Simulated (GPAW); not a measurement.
# MoPd (R-3m) in GPAW: reference runs

Aim: a first look at MoPd with PBE, on the cell as given.

Program: GPAW 26.7.0. These are calculated values, not measurements. Logs are shortened: lines on timing, memory, paths and dates and some standing lists are left out, and cuts for length are marked. The log counts tension as positive stress, the text compression.

## 1. The crystal as given

The structure is trigonal, space group R-3m (No. 166). The conventional cell has a = 2.775 Å, b = 2.775 Å, c = 13.934 Å, α = 90.00°, β = 90.00°, γ = 120.00°. Pd (site symmetry -3m) has 6 Pd at 2.78 Å and 6 Mo at 2.82 Å as nearest neighbours. Around Mo (site symmetry -3m) lie 6 Mo at 2.78 Å and 6 Pd at 2.82 Å.

The cell comes from a database or a generator and needn't be the stable form of this composition.

## 2. Single point, PBE

Input file run.py:

```python
from ase import Atoms
from ase.dft.bandgap import bandgap
from ase.io import write
from ase.units import Bohr, GPa
from gpaw import GPAW, PW
from gpaw.elf import elf_from_dft_calculation

atoms = Atoms(['Pd', 'Mo'],
              cell=[[1.3876679665, 0.801170474, 4.6447711807],
                    [-1.3876679665, 0.801170474, 4.6447711807],
                    [0.0, -1.602340948, 4.6447711807]],
              scaled_positions=[[0.5, 0.5, 0.5],
                                [0.0, 0.0, 0.0]],
              pbc=True)

calc = GPAW(mode=PW(600),
            xc='PBE',
            kpts={'size': (11, 11, 11), 'gamma': True},
            occupations={'name': 'fermi-dirac', 'width': 0.05},
            nbands=28,
            convergence={'density': 1e-05, 'energy': 1e-05},
            maxiter=150,
            txt='gpaw.txt')
atoms.calc = calc
energy = atoms.get_potential_energy()
forces = atoms.get_forces()
stress = atoms.get_stress()
calc.write('gs.gpw')
write('result.traj', atoms)
print(f'Energy: {energy:.6f} eV')
print('Forces (eV/A):')
print(forces.round(4))
print('Stress (GPa):', (stress / GPa).round(3))
print('Fermi level:', round(calc.get_fermi_level(), 4), 'eV')
print(f'Gap: {bandgap(calc)[0]:.4f} eV, direct: {bandgap(calc, direct=True)[0]:.4f} eV')

# fields on the real-space grid
write('density.cube', atoms, data=calc.get_pseudo_density() * Bohr**3)
write('potential.cube', atoms, data=calc.get_electrostatic_potential())
write('elf.cube', atoms, data=elf_from_dft_calculation(calc).data)
```

Potentials or basis: GPAW PAW data sets (gpaw-data 1.2.1), pw.

Started as:

```console
$ OMP_NUM_THREADS=1 python run.py
```

gpaw.txt:

```text
__  _  _
 | _ |_)|_||  |
 |__||  | ||/\| - 26.7.0

Input parameters:
  mode=PW(ecut=600.0),
  convergence={'density': 1e-05, 'energy': 1e-05},
  kpts=MonkhorstPack(size=(11, 11, 11), gamma=True),
  maxiter=150,
  nbands=28,
  occupations=Occupations(name='fermi-dirac', width=0.05),
  xc=XC(name='PBE')

Diagonalizing LCAO Hamiltonian
Converting LCAO to pw mode

       Pd

       Mo

Atoms  # Å, Bohr magnetons
|   | symbol |        x |        y |        z |    initial magnetic moments |
|---|--------|----------|----------|----------|-----------------------------|
| 0 |     Pd | 0.000000 | 0.000000 | 6.967157 | ( 0.0000,  0.0000,  0.0000) |
| 1 |     Mo | 0.000000 | 0.000000 | 0.000000 | ( 0.0000,  0.0000,  0.0000) |

Unit cell  # Å
| periodic |         x |         y |        z |  lengths |    angles |
|----------|-----------|-----------|----------|----------|-----------|
|      yes |  1.387668 |  0.801170 | 4.644771 | 4.913389 | 32.810076 |
|      yes | -1.387668 |  0.801170 | 4.644771 | 4.913389 | 32.810076 |
|      yes |  0.000000 | -1.602341 | 4.644771 | 4.913389 | 32.810076 |

Number of symmetries: 12
Symmetry operations  # r_c * U_cc + t_c -> r_c
|    | kind |            matrix            |
|----|------|------------------------------|
|  0 |  E   |  1, 0, 0,  0, 1, 0,  0, 0, 1 |
|  1 |  σ   |  1, 0, 0,  0, 0, 1,  0, 1, 0 |
|  2 |  σ   |  0, 1, 0,  1, 0, 0,  0, 0, 1 |
|  3 |  C3  |  0, 1, 0,  0, 0, 1,  1, 0, 0 |
|  4 |  C3  |  0, 0, 1,  1, 0, 0,  0, 1, 0 |
|  5 |  σ   |  0, 0, 1,  0, 1, 0,  1, 0, 0 |
|  6 |  C2  |  0, 0,-1,  0,-1, 0, -1, 0, 0 |
|  7 |  S6  |  0, 0,-1, -1, 0, 0,  0,-1, 0 |
|  8 |  S6  |  0,-1, 0,  0, 0,-1, -1, 0, 0 |
|  9 |  C2  |  0,-1, 0, -1, 0, 0,  0, 0,-1 |
| 10 |  C2  | -1, 0, 0,  0, 0,-1,  0,-1, 0 |
| 11 |  i   | -1, 0, 0,  0,-1, 0,  0, 0,-1 |

BZ-sampling:
  Number of BZ points: 1331
  Number of IBZ points: 146

  Monkhorst-Pack size: [11, 11, 11]
  Monkhorst-Pack shift: [0, 0, 0]

K-points  # in reciprocal-cell coordinates
|     |                                coordinates |     weight |
|-----|--------------------------------------------|------------|
|   0 | (  0.00000000,   0.00000000,   0.00000000) | 0.00075131 |
|   1 | (  0.09090909,   0.00000000,  -0.09090909) | 0.00450789 |
|   2 | (  0.09090909,   0.00000000,   0.00000000) | 0.00450789 |
|   3 | (  0.09090909,   0.09090909,  -0.09090909) | 0.00450789 |
|   4 | (  0.09090909,   0.09090909,   0.00000000) | 0.00450789 |
|   5 | (  0.09090909,   0.09090909,   0.09090909) | 0.00150263 |
|   6 | (  0.18181818,  -0.09090909,  -0.09090909) | 0.00450789 |
|   7 | (  0.18181818,   0.00000000,  -0.18181818) | 0.00450789 |
|   8 | (  0.18181818,   0.00000000,  -0.09090909) | 0.00901578 |
|   9 | (  0.18181818,   0.00000000,   0.00000000) | 0.00450789 |
| ... |                                            |            |
| 145 | (  0.45454545,   0.45454545,   0.45454545) | 0.00150263 |

Plane wave coefficients: 1062
Cutoff: 600.0 eV

Spin-components: 1 (collinear spins)
Bands:           28
Projectors:      12
Spin-degeneracy: 2
Datatype:        complex128

Density:
  Valence electrons: 30.0
  Components: 1
  Grid points: [28 28 28]
  Charge: 0.0  # |e|

Potential:
  Grid points: [28 28 28]

species:
  Pd:
    name:    Palladium
    Z:       46.0
    valence: 16
    core:    30
    charge:  0.0  # [|e|]
    compensation charges:
      type: gauss
      rc: 0.38  # [Å]
      lmax: 2
    cutoffs:
      filter: 2.38  # [Å]
      core: 2.28  # [Å]
    projectors
    | kind |    occ | energy [eV] | rcut [Å] |
    |------|--------|-------------|----------|
    |   5s |  0.000 |      -3.315 |    1.228 |
    |   4p |  6.000 |     -51.209 |    1.360 |
    |   5p |  0.000 |      -0.314 |    1.360 |
    |   4d | 10.000 |      -4.047 |    1.228 |
    |    s |        |      23.896 |    1.228 |
    |    d |        |      23.165 |    1.228 |

    Using partial waves for Pd as LCAO basis

  Mo:
    name:    Molybdenum
    Z:       42.0
    valence: 14
    core:    28
    charge:  0.0  # [|e|]
    compensation charges:
      type: gauss
      rc: 0.38  # [Å]
      lmax: 2
    cutoffs:
      filter: 2.16  # [Å]
      core: 1.42  # [Å]
    projectors
    | kind |    occ | energy [eV] | rcut [Å] |
    |------|--------|-------------|----------|
    |   4s |  2.000 |     -64.307 |    1.238 |
    |   5s |  1.000 |      -4.084 |    1.238 |
    |   4p |  6.000 |     -38.491 |    1.296 |
    |   5p |  0.000 |      -1.044 |    1.296 |
    |   4d |  5.000 |      -3.754 |    1.296 |
    |    d |        |      23.458 |    1.296 |

    Using partial waves for Mo as LCAO basis

Reference energy: -247361.563350  # eV

eigensolver:
  PPCG
  Converge bands: occupied
  niter=2

density mixing:
  MSR1-Mixer
  Pratt-step length: 0.05
  Maximum mixing coefficient: 0.75
  Old densities: 10
  SVD Regularization: 0.005
  Good broyden scale: 1.0
  Trust region scale: 1.0
  Backstep threshold: 4.0
  History deletion threshold: 6.0
  Fourier metric: weight=20.0, sigma=0.015

occupation numbers:
  Fermi-Dirac:
    width: 0.0500  # eV

poisson solver:
  ecut: 4800.0  # eV

xc functional:
  name: PBE with 2 nearest neighbor stencil

convergence criteria:
- Maximum integral of absolute [dens]ity change: 1e-05 electrons / valence electron
- Maximum [total energy] change in last 3 cyles: 1e-05 eV / valence electron
- Maximum integral of absolute [eigenst]ate change: 4e-08 eV^2 / valence electron
maximum number of iterations: 150

SCF iterations
|iter     | |      energy | eigst |  dens |
|---------|-|-------------|-------|-------|
|iter:   1| |  -19.464916 | +0.34 |       |
|iter:   2| |  -16.726291 | -1.74 | -0.81 |
|iter:   3| |  -15.655780 | -1.93 | -0.99 |
|iter:   4| |  -15.011864 | -1.78 | -1.18 |
|iter:   5| |  -14.952705 | -2.58 | -1.63 |
|iter:   6| |  -14.940156 | -3.48 | -2.00 |
|iter:   7| |  -14.938189 | -3.90 | -2.27 |
|iter:   8| |  -14.937779 | -4.64 | -2.64 |
|iter:   9| |  -14.937784 | -6.28 | -3.61 |
|iter:  10| |  -14.937787c| -7.20 | -4.17 |
|iter:  11| |  -14.937786c| -7.62c| -4.78 |
|iter:  12| |  -14.937786c| -8.53c| -5.46c|

Converged in 12 steps
Energy contributions relative to reference atoms: (reference = -247361.563350)

Energy contributions:
  Kinetic:         -20.273145
  Coulomb:           9.486169
  Zero:             -0.387294
  External:          0.000000
  Xc:               -3.751987
  Entropy:          -0.023057
  Spinorbit:         0.000000
  ----------------------------
  Free energy:     -14.949314
  Extrapolated:    -14.937786

dipole moment: (0.000000, 0.000000, -52.079466)  # |e|*Ang

Fermi level: 11.476
Eigenvalues  # (at kpt = [0.000, 0.000, 0.000])
| band index |      eig [eV] | occ [0-2] |
|------------|---------------|-----------|
|          0 |       -49.651 |     2.000 |
|        ... |               |           |
|          8 |         6.021 |     2.000 |
|          9 |         8.291 |     2.000 |
|         10 |         8.291 |     2.000 |
|         11 |         8.931 |     2.000 |
|         12 |         9.153 |     2.000 |
|         13 |         9.153 |     2.000 |
[... 8 lines left out ...]
|         22 |        31.091 |     0.000 |
|         23 |        31.091 |     0.000 |
|        ... |               |           |
|         27 |        36.110 |     0.000 |

No gap
No difference between direct/indirect transitions

Forces  # eV/Ang
|       x |        y |        z |
|---------|----------|----------|
| 0.00000 | -0.00000 | -0.00000 |  # Pd   0
| 0.00000 |  0.00000 |  0.00000 |  # Mo   1

Stress tensor  # eV/Ang^3
|         x |        y |         z |
|-----------|----------|-----------|
|  0.009730 | 0.000000 | -0.000000 |
|  0.000000 | 0.009730 |  0.000000 |
| -0.000000 | 0.000000 |  0.011205 |

# Writing to gs.gpw (mode='')
```

Run time: 2.8 min. Hardware: 1 thread of Arm Neoverse V2, shared host; peak memory 0.27 GiB.

Results:

* Free energy: -14.9493 eV
* Pressure: -1.6 GPa
* Band gap on the k mesh: none (metal or under the smearing width)

Levels at points of the mesh, in eV from the Fermi level:
```csv
k point,band 13,band 14,band 15,band 16,band 17,band 18
"(0.00, 0.00, 0.00)",-2.32,-2.32,-0.10,-0.10,0.53,2.48
```

Caveat: the program warned that so skewed a cell can give wrong results.
